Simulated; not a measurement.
# Trimethylaluminium (TMA) (C₃H₉Al): a spread of methods and bases

How do the results and run time of trimethylaluminium (TMA) (C₃H₉Al) respond when the settings are drawn wide?

Program: an electronic-structure code, Gaussian basis. Level of theory: the settings change from run to run. These are calculated values, not measurements.

### Step 1. The relaxed structure

The geometry comes from an earlier relaxation with PBE0-D4 in a triple-zeta def2 set; it is a stationary point, not always the lowest conformer.

13 atoms, charge 0, spin multiplicity 1.

Atoms are counted from 1 here; the program's logs count them from 0.

Bond lengths: C1–Al2 1.959 Å, C1–H5 1.094 Å, C1–H6 1.097 Å, C1–H7 1.094 Å, Al2–C3 1.959 Å, Al2–C4 1.959 Å, C3–H8 1.094 Å, C3–H9 1.094 Å, C3–H10 1.097 Å, C4–H11 1.094 Å, C4–H12 1.097 Å, C4–H13 1.094 Å. Angles: Al2–C1–H5 112.6°, Al2–C1–H6 109.9°, Al2–C1–H7 112.7°, H5–C1–H6 106.5°, H5–C1–H7 108.2°, H6–C1–H7 106.5°, C1–Al2–C3 119.9°, C1–Al2–C4 120.0°, C3–Al2–C4 120.0°, Al2–C3–H8 112.6°, Al2–C3–H9 112.8°, Al2–C3–H10 109.9°, H8–C3–H9 108.2°, H8–C3–H10 106.4°, H9–C3–H10 106.6°, Al2–C4–H11 112.7°, Al2–C4–H12 109.9°, Al2–C4–H13 112.7° and more.

As a file:

```mol
C3H9Al
  3D, bonds by distance, orders not assigned

 13 12  0  0  0  0  0  0  0  0999 V2000
   -0.4945    1.7016   -0.8247 C   0  0
    0.0415   -0.0073   -0.0314 Al  0  0
    1.2239   -0.0294    1.5300 C   0  0
   -0.6846   -1.6849   -0.7347 C   0  0
    0.2734    2.4735   -0.7202 H   0  0
   -1.3902    2.0838   -0.3193 H   0  0
   -0.7488    1.6143   -1.8848 H   0  0
    1.9303    0.8057    1.5344 H   0  0
    1.7937   -0.9589    1.6163 H   0  0
    0.6313    0.0604    2.4490 H   0  0
   -0.9204   -1.6288   -1.8013 H   0  0
   -1.6222   -1.9309   -0.2207 H   0  0
   -0.0128   -2.5337   -0.5777 H   0  0
  1  2  8  0
  2  3  8  0
  2  4  8  0
  1  5  8  0
  1  6  8  0
  1  7  8  0
  3  8  8  0
  3  9  8  0
  3 10  8  0
  4 11  8  0
  4 12  8  0
  4 13  8  0
M  END
```

### Step 2. RPBE/6-31G*

This run has multiplicity 3, atoms shaken by 0.08 Å, D4 dispersion, the search for lower states set to off.

Contents of in.yaml:

```yaml
crystal:
  periodic: [false, false, false]
  atoms:
    - {symbol: C, position_ang: [-0.641932, 1.665534, -0.773935]}
    - {symbol: Al, position_ang: [0.103183, 0.128527, 0.049216]}
    - {symbol: C, position_ang: [1.284976, -0.048606, 1.478498]}
    - {symbol: C, position_ang: [-0.618167, -1.767050, -0.739213]}
    - {symbol: H, position_ang: [0.392638, 2.406418, -0.649382]}
    - {symbol: H, position_ang: [-1.420102, 2.116032, -0.283456]}
    - {symbol: H, position_ang: [-0.676249, 1.666797, -2.002806]}
    - {symbol: H, position_ang: [1.926444, 0.770161, 1.544118]}
    - {symbol: H, position_ang: [1.660589, -0.907902, 1.660565]}
    - {symbol: H, position_ang: [0.613557, 0.117428, 2.467039]}
    - {symbol: H, position_ang: [-0.948565, -1.613657, -1.749334]}
    - {symbol: H, position_ang: [-1.673762, -1.966481, -0.281262]}
    - {symbol: H, position_ang: [0.059622, -2.581014, -0.569157]}
basis:
  gaussian: {orbitals: "6-31G*"}
magnetization: {spin_polarized: true, initial_magnetization: 2}
hamiltonian: {xc: {name: RPBE}, dispersion: d4}
scf: {lower_state_search: off}
output: {forces: true}
```

The run is started by

```
dft run in.yaml --threads 4 --pin off --events-out ev --progress --plain --max-ram 10444MiB
```

The program printed, cut to the lines that bear on the results:

```text
Functional definition: RPBE
  name "RPBE"
  cite "Hammer, Hansen & Nørskov, Phys. Rev. B 59, 7413 (1999) doi:10.1103/PhysRevB.59.7413"
  cite "Perdew, Burke & Ernzerhof, Phys. Rev. Lett. 77, 3865 (1996) doi:10.1103/PhysRevLett.77.3865"
[...]
1109 factors; their error is unknown
[...]
mean field -9848.08283439 eV, -361.9103688934 hartree, gradient 5.6e-6 eV, S^2 2.003123; 0 other end points of the search recorded, 0 dependent functions left out
[...]
reference -9848.08288385 eV, -361.9103707112 hartree; 21, 19 occupied and 61, 63 virtual orbitals, 1109 factors
Total energy: -9848.80303163 eV, -361.9368356539 hartree
Atom 0 at    -0.641932     1.665534    -0.773935 Å, force     4.340130     1.600168    -4.664496 eV/Å
Atom 1 at     0.103183     0.128527     0.049216 Å, force     0.029886    -0.871307    -1.522880 eV/Å
Atom 2 at     1.284976    -0.048606     1.478498 Å, force    -4.980829     4.715713     3.182896 eV/Å
Atom 3 at    -0.618167    -1.767050    -0.739213 Å, force    -3.732254    -0.640366     0.797183 eV/Å
Atom 4 at     0.392638     2.406418    -0.649382 Å, force    -2.302433    -1.654755     0.075629 eV/Å
Atom 5 at    -1.420102     2.116032    -0.283456 Å, force    -2.576014     1.471959     0.936507 eV/Å
Atom 6 at    -0.676249     1.666797    -2.002806 Å, force    -0.502101    -0.001200     2.838907 eV/Å
Atom 7 at     1.926444     0.770161     1.544118 Å, force     1.877424     1.527389    -0.321780 eV/Å
Atom 8 at     1.660589    -0.907902     1.660565 Å, force     3.461111    -6.431970     0.970005 eV/Å
Atom 9 at     0.613557     0.117428     2.467039 Å, force     0.989616    -0.270638    -1.548578 eV/Å
Atom 10 at    -0.948565    -1.613657    -1.749334 Å, force     0.788401     0.563054    -1.267429 eV/Å
Atom 11 at    -1.673762    -1.966481    -0.281262 Å, force     1.682565     0.268913     0.294841 eV/Å
Atom 12 at     0.059622    -2.581014    -0.569157 Å, force     0.924499    -0.276960     0.229193 eV/Å
Dipole moment:    -0.251449    -0.236347    -0.027858 e Å
Checks for a lower state left out: stability, starts, cluster_reference, orbital_swaps, neighbouring_geometries, increment
```

It took 1.1 s on 4 threads of Intel Xeon at 2.70GHz, shared host.

Largest force 7.562 eV/Å, dipole 1.66 D, ⟨S²⟩ 2.003.

### Step 3. RPBE/cc-pVTZ

Options: charge -1, multiplicity 2, a grid of angular degree 47, D3(BJ) dispersion.

Contents of in.yaml:

```yaml
crystal:
  periodic: [false, false, false]
  atoms:
    - {symbol: C, position_ang: [-0.494490, 1.701559, -0.824675]}
    - {symbol: Al, position_ang: [0.041463, -0.007262, -0.031427]}
    - {symbol: C, position_ang: [1.223870, -0.029421, 1.529984]}
    - {symbol: C, position_ang: [-0.684627, -1.684944, -0.734716]}
    - {symbol: H, position_ang: [0.273404, 2.473490, -0.720219]}
    - {symbol: H, position_ang: [-1.390178, 2.083751, -0.319277]}
    - {symbol: H, position_ang: [-0.748790, 1.614263, -1.884805]}
    - {symbol: H, position_ang: [1.930268, 0.805750, 1.534370]}
    - {symbol: H, position_ang: [1.793685, -0.958912, 1.616277]}
    - {symbol: H, position_ang: [0.631301, 0.060371, 2.448976]}
    - {symbol: H, position_ang: [-0.920369, -1.628757, -1.801257]}
    - {symbol: H, position_ang: [-1.622237, -1.930915, -0.220739]}
    - {symbol: H, position_ang: [-0.012801, -2.533670, -0.577693]}
basis:
  gaussian: {orbitals: cc-pVTZ, final_grid: {core_spheres: 20, valence_spheres: 16, degree: 47}}
total_charge: -1
magnetization: {spin_polarized: true, initial_magnetization: 1}
hamiltonian: {xc: {name: RPBE}, dispersion: d3bj}
```

Same command.

The program printed:

```text
Functional definition: RPBE
  name "RPBE"
  cite "Hammer, Hansen & Nørskov, Phys. Rev. B 59, 7413 (1999) doi:10.1103/PhysRevB.59.7413"
  cite "Perdew, Burke & Ernzerhof, Phys. Rev. Lett. 77, 3865 (1996) doi:10.1103/PhysRevLett.77.3865"
  parameter kappa = 0.804
  parameter beta = 0.06672455060314922
  exchange = rpbe_x(kappa = kappa, mu = beta*pi^2/3)
  correlation = pbe_c(beta = beta)
1305 factors; their error is unknown
mean field evaluation 1: about -9839.4806 eV, gradient 5.7e1 eV
mean field evaluation 2: about -9811.8044 eV, gradient 8.5e1 eV
mean field evaluation 4: about -9854.8531 eV, gradient 8.3e0 eV
mean field evaluation 8: about -9855.5258 eV, gradient 2.5e-1 eV
mean field evaluation 16: about -9855.5004 eV, gradient 1.1e-3 eV
mean field -9855.50037454 eV, -362.1829584663 hartree, gradient 1.9e-5 eV, S^2 0.754556; 3 other end points of the search recorded, 0 dependent functions left out
reference -9855.50042650 eV, -362.1829603756 hartree; 21, 20 occupied and 229, 230 virtual orbitals, 1305 factors
Total energy: -9856.71728481 eV, -362.2276790937 hartree
```


⟨S²⟩ 0.755.

### Step 4. BCCD(T)/cc-pVDZ

Set apart from the defaults: density fitting with cc-pVTZ-jkfit, relativity set to none.

Edit in.yaml of step 3 so:

```diff
@@ -17,5 +17,4 @@
 basis:
-  gaussian: {orbitals: cc-pVTZ, final_grid: {core_spheres: 20, valence_spheres: 16, degree: 47}}
-total_charge: -1
-magnetization: {spin_polarized: true, initial_magnetization: 1}
-hamiltonian: {xc: {name: RPBE}, dispersion: d3bj}
+  gaussian: {orbitals: cc-pVDZ, fitting: {mean_field: cc-pVTZ-jkfit}}
+hamiltonian: {xc: {name: HF}, pseudopotentials: {relativity: none}}
+correlation: {method: bccd_t}
```

Launched as before.

The program printed, cut to the lines that bear on the results:

```text
Functional definition: HF
  name "HF"
  cite "Fock, Z. Phys. 61, 126 (1930) doi:10.1007/BF01340294"
  parent pbe
[...]
628 factors; integrals over basis functions are off by at most 3.5e-2 eV
[...]
mean field -9817.19327228 eV, -360.7751984239 hartree, gradient 6.3e-6 eV, S^2 0.000000; 0 other end points of the search recorded, 0 dependent functions left out
8 core orbitals not correlated: weight in the atoms' cores, before any rotation towards them, 1.000 or more for the frozen orbitals, at most 0.000 for the correlated occupied ones
reference -9817.19327228 eV, -360.7751984239 hartree; 12, 12 occupied and 85, 85 virtual orbitals, 628 factors
second order -13.87012675 eV of doubles, -0.00000000 eV of singles
cycle   1  -15.06613138 eV  change    -1.2e0 eV  update   7.6e-2
[...]
cycle   8  -15.48924111 eV  change    4.2e-6 eV  update   1.3e-5
perturbative correction -0.43048168 eV, -0.0158199101 hartree
Total energy: -9833.11299508 eV, -361.3602374456 hartree
```

It took 4 s on 4 threads of Intel Xeon at 2.70GHz, shared host; peak memory 0.5 GiB.

### Step 5. LC-wPBE/STO-3G

Edit in.yaml of step 4 so:

```diff
@@ -17,4 +17,4 @@
 basis:
-  gaussian: {orbitals: cc-pVDZ, fitting: {mean_field: cc-pVTZ-jkfit}}
-hamiltonian: {xc: {name: HF}, pseudopotentials: {relativity: none}}
-correlation: {method: bccd_t}
+  gaussian: {orbitals: STO-3G}
+hamiltonian: {xc: {name: LC-wPBE}}
+output: {forces: true}
```

Launched as before.

The program printed, cut to the lines that bear on the results:

```text
Functional definition: LC-wPBE
  name "LC-wPBE"
  cite "Vydrov & Scuseria, J. Chem. Phys. 125, 234109 (2006) doi:10.1063/1.2409292"
  cite "Heyd & Scuseria, J. Chem. Phys. 120, 7274 (2004) doi:10.1063/1.1668634"
  cite "Ernzerhof & Perdew, J. Chem. Phys. 109, 3313 (1998) doi:10.1063/1.476928"
  cite "Perdew, Burke & Ernzerhof, Phys. Rev. Lett. 77, 3865 (1996) doi:10.1103/PhysRevLett.77.3865"
  parent pbe
[...]
419 factors; integrals over basis functions are off by at most 8.0e-5 eV
219 factors; integrals over basis functions are off by at most 3.4e-6 eV
[...]
mean field -9734.03066147 eV, -357.7190288459 hartree, gradient 5.4e-5 eV, S^2 0.000000; 0 other end points of the search recorded, 0 dependent functions left out
[...]
reference -9734.03066147 eV, -357.7190288461 hartree; 20, 20 occupied and 13, 13 virtual orbitals, 419 factors
[...]
Atom 3 at    -0.684627    -1.684944    -0.734716 Å, force     0.277851     0.976624     0.520850 eV/Å
Atom 4 at     0.273404     2.473490    -0.720219 Å, force    -0.017025    -0.074385    -0.055597 eV/Å
Atom 5 at    -1.390178     2.083751    -0.319277 Å, force     0.100304    -0.048161    -0.056641 eV/Å
Atom 6 at    -0.748790     1.614263    -1.884805 Å, force     0.074994     0.004742     0.050774 eV/Å
Atom 7 at     1.930268     0.805750     1.534370 Å, force    -0.008152    -0.085060    -0.042265 eV/Å
Atom 8 at     1.793685    -0.958912     1.616277 Å, force     0.003407     0.075871    -0.047872 eV/Å
Atom 9 at     0.631301     0.060371     2.448976 Å, force     0.063452    -0.014109    -0.106537 eV/Å
Atom 10 at    -0.920369    -1.628757    -1.801257 Å, force     0.074772    -0.011004     0.052395 eV/Å
Atom 11 at    -1.622237    -1.930915    -0.220739 Å, force     0.106877     0.031941    -0.057040 eV/Å
Atom 12 at    -0.012801    -2.533670    -0.577693 Å, force    -0.007594     0.071423    -0.059386 eV/Å
Dipole moment:     0.004546    -0.000530    -0.003716 e Å
```

It took 0.76 s on 4 threads of Intel Xeon at 2.70GHz, shared host.

Largest force 1.141 eV/Å, dipole 0.03 D.

### Step 6. BLYP/STO-3G

This run has a grid of angular degree 11, D4 dispersion, high accuracy, the search for lower states set to light.

Edit in.yaml of step 5 so:

```diff
@@ -17,4 +17,5 @@
 basis:
-  gaussian: {orbitals: STO-3G}
-hamiltonian: {xc: {name: LC-wPBE}}
-output: {forces: true}
+  gaussian: {orbitals: STO-3G, final_grid: {core_spheres: 5, valence_spheres: 4, degree: 11}}
+hamiltonian: {xc: {name: BLYP}, dispersion: d4}
+accuracy: high
+scf: {lower_state_search: light}
```

The command is unchanged.

The program printed:

```text
Functional definition: BLYP
  name "BLYP"
  cite "Becke, Phys. Rev. A 38, 3098 (1988) doi:10.1103/PhysRevA.38.3098"
  cite "Lee, Yang & Parr, Phys. Rev. B 37, 785 (1988) doi:10.1103/PhysRevB.37.785"
  parameter beta = 0.0042
  parameter a = 0.04918
  parameter b = 0.132
  parameter c = 0.2533
  parameter d = 0.349
  exchange = b88_x(beta = beta)
  correlation = lyp_c(a = a, b = b, c = c, d = d)
685 factors; integrals over basis functions are off by at most 3.5e-9 eV
mean field evaluation 1: about -9732.8726 eV, gradient 2.6e1 eV
mean field evaluation 2: about -9732.4604 eV, gradient 2.9e1 eV
mean field evaluation 4: about -9734.9605 eV, gradient 3.5e-1 eV
mean field evaluation 8: about -9734.8041 eV, gradient 3.2e-2 eV
mean field evaluation 16: about -9734.8041 eV, gradient 5.5e-7 eV
mean field -9734.80414495 eV, -357.7474538396 hartree, gradient 7.4e-9 eV, S^2 0.000000; 0 other end points of the search recorded, 0 dependent functions left out
reference -9734.80415522 eV, -357.7474542173 hartree; 20, 20 occupied and 13, 13 virtual orbitals, 685 factors
Total energy: -9735.23846827 eV, -357.7634149272 hartree
```

It took 0.4 s on 4 threads of Intel Xeon at 2.70GHz, shared host.

(Part 1 of 2 ends here.)
